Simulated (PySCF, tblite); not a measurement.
# C₇H₇FO: infrared bands and NMR shifts

Aim: predict the infrared bands and NMR shifts of C₇H₇FO (`COc1ccc(F)cc1`).

Computed with tblite 0.8.0 and PySCF 2.14.0, with density-fitted response routines of our own, on a single molecule in the gas phase. Atoms are numbered from 0 throughout.

## Step 1: Starting geometry

16 atoms, charge 0, multiplicity 1; geometry from: GFN2-xTB.

Bonds of the start (Å): C0–O1 1.41, O1–C2 1.36, C2–C3 1.40, C3–C4 1.38, C4–C5 1.38, C5–F6 1.35, C5–C7 1.38, C7–C8 1.39, C8–C2 1.39, C0–H9 1.09, C0–H10 1.09, C0–H11 1.09, C3–H12 1.08, C4–H13 1.08, C7–H14 1.08, C8–H15 1.08.

## Step 2: Vibrational analysis with GFN2-xTB

What the job is given:

```
{"job": {"kind": "ir", "xc": "GFN2-xTB", "basis": "xTB"}, "charge": 0, "multiplicity": 1}
C      2.697402     0.183504     0.083044
O      1.697447    -0.622491    -0.492771
C      0.394511    -0.321564    -0.244687
C     -0.546581    -1.162432    -0.844408
C     -1.896233    -0.949919    -0.663693
C     -2.306026     0.113373     0.123100
F     -3.628758     0.329722     0.303816
C     -1.396683     0.956671     0.727247
C     -0.041044     0.738383     0.544258
H      2.651340     0.160873     1.176515
H      2.627917     1.219675    -0.263281
H      3.643791    -0.242568    -0.246009
H     -0.190091    -1.979737    -1.450496
H     -2.629262    -1.593965    -1.122471
H     -1.745090     1.776265     1.335512
H      0.659761     1.403156     1.022912
```

**Question.** This job is followed by: GIAO PBE0/pcSseg-1 NMR shielding, non-relativistic, gas phase. What will the session give for the following? strongest single infrared mode (GFN2-xTB); zero-point energy (GFN2-xTB); ¹³C shifts against TMS (PBE0/pcSseg-1, means over atoms taken as alike); ¹H shifts against TMS (PBE0/pcSseg-1, means over atoms taken as alike); ¹⁷O shifts against H2O (PBE0/pcSseg-1); ¹⁹F shifts against CFCl3 (PBE0/pcSseg-1).

The runs gave:

| quantity | value |
| --- | --- |
| strongest single infrared mode (GFN2-xTB) | 1193 cm⁻¹, 277 km/mol |
| zero-point energy (GFN2-xTB) | 75.8 kcal/mol |
| ¹³C shifts against TMS (PBE0/pcSseg-1, means over atoms taken as alike) | 166.6, 162.4, 121.8, 118.7, 56.1 ppm |
| ¹H shifts against TMS (PBE0/pcSseg-1, means over atoms taken as alike) | 7.29, 6.97, 3.89 ppm |
| ¹⁷O shifts against H2O (PBE0/pcSseg-1) | 100.8 ppm |
| ¹⁹F shifts against CFCl3 (PBE0/pcSseg-1) | -129.4 ppm |
| measured, and computed on the same scale | F6 δ -124.9, -129.4 ppm |

All 42 modes are real, so the xTB geometry is a minimum. The strongest single mode, at 1193 cm⁻¹, is carried by H12, C5, H15, C2. Unscaled tight-binding wavenumbers are off by several per cent, some by more. Its intensities can rank the bands wrongly. The one measured ¹⁹F shift is missed by -4.5 ppm (computed less measured, unscaled). Vibration, temperature and solvent are missing from the calculation, and it holds one conformer, so part of the miss against the measured shifts is not the functional's. NICS(1)zz of -27 ppm above the planar ring from C2 marks a diatropic (aromatic) ring current.

**Sources of the measured values.**

From G. Saielli, R. Bini, A. Bagno, Computational 19F NMR. 2. Organic compounds, RSC Adv. 2014, ESI (exp. from Berger-Braun-Kalinowski 1994 and Everett 1995): ¹⁹F shift of F6 against CFCl3 (phase not stated) -124.9 ppm.

One of the runs behind this, the PBE0/pcSseg-1 NMR shielding run (16 atoms in its input), needed 22 s on one thread (processor not recorded).
